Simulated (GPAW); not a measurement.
# Ge2W (I4/mmm) in GPAW: phonons with PBE

Aim: the phonons of Ge2W with PBE.

Program: GPAW 26.7.0. These are calculated values, not measurements. Logs are shortened: lines on timing, memory, paths and dates and some standing lists are left out, and cuts for length are marked. The log counts tension as positive stress, the text compression.

### 1 Starting point

The structure is tetragonal, space group I4/mmm (No. 139). The conventional cell has a = 3.320 Å, b = 3.320 Å, c = 8.192 Å, α = 90.00°, β = 90.00°, γ = 90.00°. W (site symmetry 4/mmm) is surrounded by 10 Ge at 2.72 to 2.73 Å. Around Ge (site symmetry 4mm) lie 5 Ge at 2.72 to 2.73 Å and 5 W at 2.72 to 2.73 Å.

### 2 Phonons, PBE

Input file run.py:

```python
import json
import numpy as np
from ase import Atoms
from ase.constraints import FixSymmetry
from ase.filters import FrechetCellFilter
from ase.io import read, write
from ase.optimize import BFGS
from phonopy import Phonopy
from phonopy.structure.atoms import PhonopyAtoms
from gpaw import GPAW, PW

atoms = read('POSCAR')

calc = GPAW(mode=PW(600),
            xc='PBE',
            kpts={'size': (8, 8, 8), 'gamma': True},
            occupations={'name': 'fermi-dirac', 'width': 0.05},
            nbands=23,
            convergence={'density': 1e-06, 'eigenstates': 1e-09},
            maxiter=150,
            txt='gpaw.txt')
atoms.calc = calc
atoms.set_constraint(FixSymmetry(atoms))
BFGS(FrechetCellFilter(atoms), trajectory='relax.traj', logfile='-').run(fmax=0.005, steps=40)
atoms.set_constraint()
energy = atoms.get_potential_energy()
forces = atoms.get_forces()
stress = atoms.get_stress()
calc.write('gs.gpw')
write('result.traj', atoms)
print('Cell:', atoms.cell.cellpar().round(4))
print(atoms.get_scaled_positions().round(5))

def force_constants(scale):
    unit = PhonopyAtoms(symbols=atoms.get_chemical_symbols(), cell=atoms.cell[:] * scale**(1 / 3),
                        scaled_positions=atoms.get_scaled_positions())
    ph = Phonopy(unit, supercell_matrix=np.diag([1, 1, 1]), primitive_matrix=np.eye(3), symprec=1e-4)
    ph.generate_displacements(distance=0.03)
    forces = []
    for i, sc in enumerate(ph.supercells_with_displacements):
        a = Atoms(sc.symbols, cell=sc.cell, scaled_positions=sc.scaled_positions, pbc=True)
        c = GPAW(mode=PW(510),
                 xc='PBE',
                 kpts={'size': (8, 8, 8), 'gamma': True},
                 occupations={'name': 'fermi-dirac', 'width': 0.05},
                 nbands=23,
                 convergence={'density': 1e-06, 'eigenstates': 1e-09},
                 maxiter=150,
                 txt=f'disp-{scale:.3f}-{i:02d}.txt')
        a.calc = c
        f = a.get_forces()
        forces.append(f - f.mean(axis=0))
        print(f'displacement {i}: drift', f.mean(axis=0).round(5), flush=True)
    ph.forces = forces
    ph.produce_force_constants()
    ph.symmetrize_force_constants()
    return ph

qpoints = [[0.0, 0.0, 0.0]]
results = {}
for scale in [1.0]:
    ph = force_constants(scale)
    ph.run_qpoints(qpoints)
    nu = ph.qpoints.frequencies * 33.35641  # THz to cm^-1
    results[f'{scale:.3f}'] = nu.tolist()
    for qp, f in zip(qpoints, nu):
        print(scale, np.round(qp, 4), f.round(2))
json.dump(results, open('phonons.json', 'w'))
```

Input file POSCAR:

```
Ge2W
1.0
   -1.6600000000      1.6600000000      4.0960000000
    1.6600000000     -1.6600000000      4.0960000000
    1.6600000000      1.6600000000     -4.0960000000
W Ge
1 2
Direct
    0.0000000000      0.0000000000      0.0000000000
    0.6667000000      0.6667000000      0.0000000000
    0.3333000000      0.3333000000      0.0000000000
```

Potentials or basis: GPAW PAW data sets (gpaw-data 1.2.1), pw.

The run is started by

```sh
> OMP_NUM_THREADS=1 python run.py
```

gpaw.txt:

```text
__  _  _
 | _ |_)|_||  |
 |__||  | ||/\| - 26.7.0

Input parameters:
  mode=PW(ecut=600.0),
  convergence={'density': 1e-06, 'eigenstates': 1e-09},
  kpts=MonkhorstPack(size=(8, 8, 8), gamma=True),
  maxiter=150,
  nbands=23,
  occupations=Occupations(name='fermi-dirac', width=0.05),
  xc=XC(name='PBE')

Diagonalizing LCAO Hamiltonian
Converting LCAO to pw mode

       Ge

       Ge

       W

Atoms  # Å, Bohr magnetons
|   | symbol |        x |        y |        z |    initial magnetic moments |
|---|--------|----------|----------|----------|-----------------------------|
| 0 |      W | 0.000000 | 0.000000 | 0.000000 | ( 0.0000,  0.0000,  0.0000) |
| 1 |     Ge | 0.000000 | 0.000000 | 5.461606 | ( 0.0000,  0.0000,  0.0000) |
| 2 |     Ge | 0.000000 | 0.000000 | 2.730394 | ( 0.0000,  0.0000,  0.0000) |

Unit cell  # Å
| periodic |         x |         y |         z |  lengths |     angles |
|----------|-----------|-----------|-----------|----------|------------|
|      yes | -1.660000 |  1.660000 |  4.096000 | 4.721061 | 138.827637 |
|      yes |  1.660000 | -1.660000 |  4.096000 | 4.721061 | 138.827637 |
|      yes |  1.660000 |  1.660000 | -4.096000 | 4.721061 |  59.637770 |
[... 231 lines left out ...]
       Ge

       W

Atoms  # Å, Bohr magnetons
|   | symbol |        x |         y |        z |    initial magnetic moments |
|---|--------|----------|-----------|----------|-----------------------------|
| 0 |      W | 0.000000 |  0.000000 | 0.000000 | ( 0.0000,  0.0000,  0.0000) |
| 1 |     Ge | 0.000000 | -0.000000 | 5.463859 | ( 0.0000,  0.0000,  0.0000) |
| 2 |     Ge | 0.000000 | -0.000000 | 2.744165 | ( 0.0000,  0.0000,  0.0000) |

Unit cell  # Å
| periodic |         x |         y |         z |  lengths |     angles |
|----------|-----------|-----------|-----------|----------|------------|
|      yes | -1.662943 |  1.662943 |  4.104012 | 4.730082 | 138.833551 |
|      yes |  1.662943 | -1.662943 |  4.104012 | 4.730082 | 138.833551 |
|      yes |  1.662943 |  1.662943 | -4.104012 | 4.730082 |  59.628745 |
[... 460 lines left out ...]
Stress tensor  # eV/Ang^3
|         x |         y |         z |
|-----------|-----------|-----------|
| -0.000588 |  0.000000 |  0.000000 |
|  0.000000 | -0.000588 |  0.000000 |
|  0.000000 |  0.000000 | -0.003544 |

Forces  # eV/Ang
|        x |       y |        z |
|----------|---------|----------|
|  0.00000 | 0.00000 |  0.00000 |  # W    0
|  0.00000 | 0.00000 |  0.00045 |  # Ge   1
| -0.00000 | 0.00000 | -0.00045 |  # Ge   2

Interpolating wave functions to new cell

       Ge

       Ge

       W
[... 217 lines left out ...]
|         16 |        17.282 |     0.000 |
|         17 |        17.282 |     0.000 |
|        ... |               |           |
|         22 |        28.144 |     0.000 |

No gap
No difference between direct/indirect transitions

Stress tensor  # eV/Ang^3
|        x |        y |         z |
|----------|----------|-----------|
| 0.000153 | 0.000000 |  0.000000 |
| 0.000000 | 0.000153 |  0.000000 |
| 0.000000 | 0.000000 | -0.002492 |

Forces  # eV/Ang
|       x |       y |        z |
|---------|---------|----------|
| 0.00000 | 0.00000 |  0.00000 |  # W    0
| 0.00000 | 0.00000 |  0.01071 |  # Ge   1
| 0.00000 | 0.00000 | -0.01071 |  # Ge   2

Interpolating wave functions to new cell

       Ge

       Ge

       W
[... 224 lines left out ...]
Stress tensor  # eV/Ang^3
|         x |         y |         z |
|-----------|-----------|-----------|
|  0.000643 | -0.000000 |  0.000000 |
| -0.000000 |  0.000643 |  0.000000 |
|  0.000000 |  0.000000 | -0.001280 |

Forces  # eV/Ang
|        x |       y |        z |
|----------|---------|----------|
| -0.00000 | 0.00000 
[... cut ...]
---------|
    |   5s |  2.000 |     -78.830 |    1.344 |
    |   6s |  2.000 |      -5.697 |    1.344 |
    |   5p |  6.000 |     -43.233 |    1.355 |
    |   6p |  0.000 |      -1.367 |    1.355 |
    |   5d |  4.000 |      -4.494 |    1.228 |
    |    d |        |      22.717 |    1.228 |

    Using partial waves for W as LCAO basis

  Ge:
    name:    Germanium
    Z:       32.0
    valence: 4
    core:    28
    charge:  0.0  # [|e|]
    compensation charges:
      type: gauss
      rc: 0.32  # [Å]
      lmax: 2
    cutoffs:
      filter: 1.77  # [Å]
      core: 3.42  # [Å]
[... 599 lines left out ...]
Forces  # eV/Ang
|        x |        y |        z |
|----------|----------|----------|
| -0.00000 | -0.00000 | -0.00000 |  # W    0
|  0.00000 |  0.00000 | -0.00341 |  # Ge   1
|  0.00000 |  0.00000 |  0.00341 |  # Ge   2

# Writing to gs.gpw (mode='')
```

disp-1.000-00.txt:

```text
__  _  _
 | _ |_)|_||  |
 |__||  | ||/\| - 26.7.0

Input parameters:
  mode=PW(ecut=510.0),
  convergence={'density': 1e-06, 'eigenstates': 1e-09},
  kpts=MonkhorstPack(size=(8, 8, 8), gamma=True),
  maxiter=150,
  nbands=23,
[... 205 lines left out ...]
|          4 |        -1.852 |     2.000 |
|          5 |         5.787 |     2.000 |
|          6 |         7.036 |     2.000 |
|          7 |         9.247 |     2.000 |
[... 8 lines left out ...]
|         16 |        17.264 |     0.000 |
|         17 |        17.278 |     0.000 |
|        ... |               |           |
|         22 |        28.578 |     0.000 |

No gap
No difference between direct/indirect transitions

Forces  # eV/Ang
|        x |        y |        z |
|----------|----------|----------|
|  0.08178 | -0.08178 | -0.23764 |  # W    0
| -0.04516 |  0.04516 |  0.11423 |  # Ge   1
| -0.03662 |  0.03662 |  0.12340 |  # Ge   2
```

It took 14 min on 1 thread of Arm Neoverse V1, shared host; peak memory 0.49 GiB.

What came out:

| Item | Value |
| --- | --- |
| Free energy | -20.4343 eV |
| Relaxed volume | 15.42 Å³/atom |
| Relaxed cell | a = 4.765 Å, b = 4.765 Å, c = 4.765 Å, α = 138.91°, β = 138.91°, γ = 59.51° |
| Space group after relaxing (to 0.05 Å) | I4/mmm (No. 139) |
| Pressure after relaxing | 0.0 GPa |
| Largest force after relaxing | 0.003 eV/Å |
| Band gap on the k mesh | none (metal or under the smearing width) |
| Highest phonon frequency at Γ | 262 cm⁻¹ |

Forces on the atoms (eV/Å):
```
W    0.000  0.000  0.000
Ge   0.000  0.000 -0.003
Ge   0.000  0.000  0.003
```

Final structure:
```
CELL_PARAMETERS angstrom
-1.67223 1.67223 4.13651
1.67223 -1.67223 4.13651
1.67223 1.67223 -4.13651
ATOMIC_POSITIONS crystal
W 0.00000 0.00000 0.00000
Ge 0.66235 0.66235 0.00000
Ge 0.33765 0.33765 0.00000
```

Phonon frequencies in cm⁻¹ (negative: imaginary):
```csv
q point,frequencies
"(0.000, 0.000, 0.000)",0 0 0 161 161 175 190 190 262
```

Caveat: the cutoff is short for stress and forces, so pressures can be off by a GPa or more.
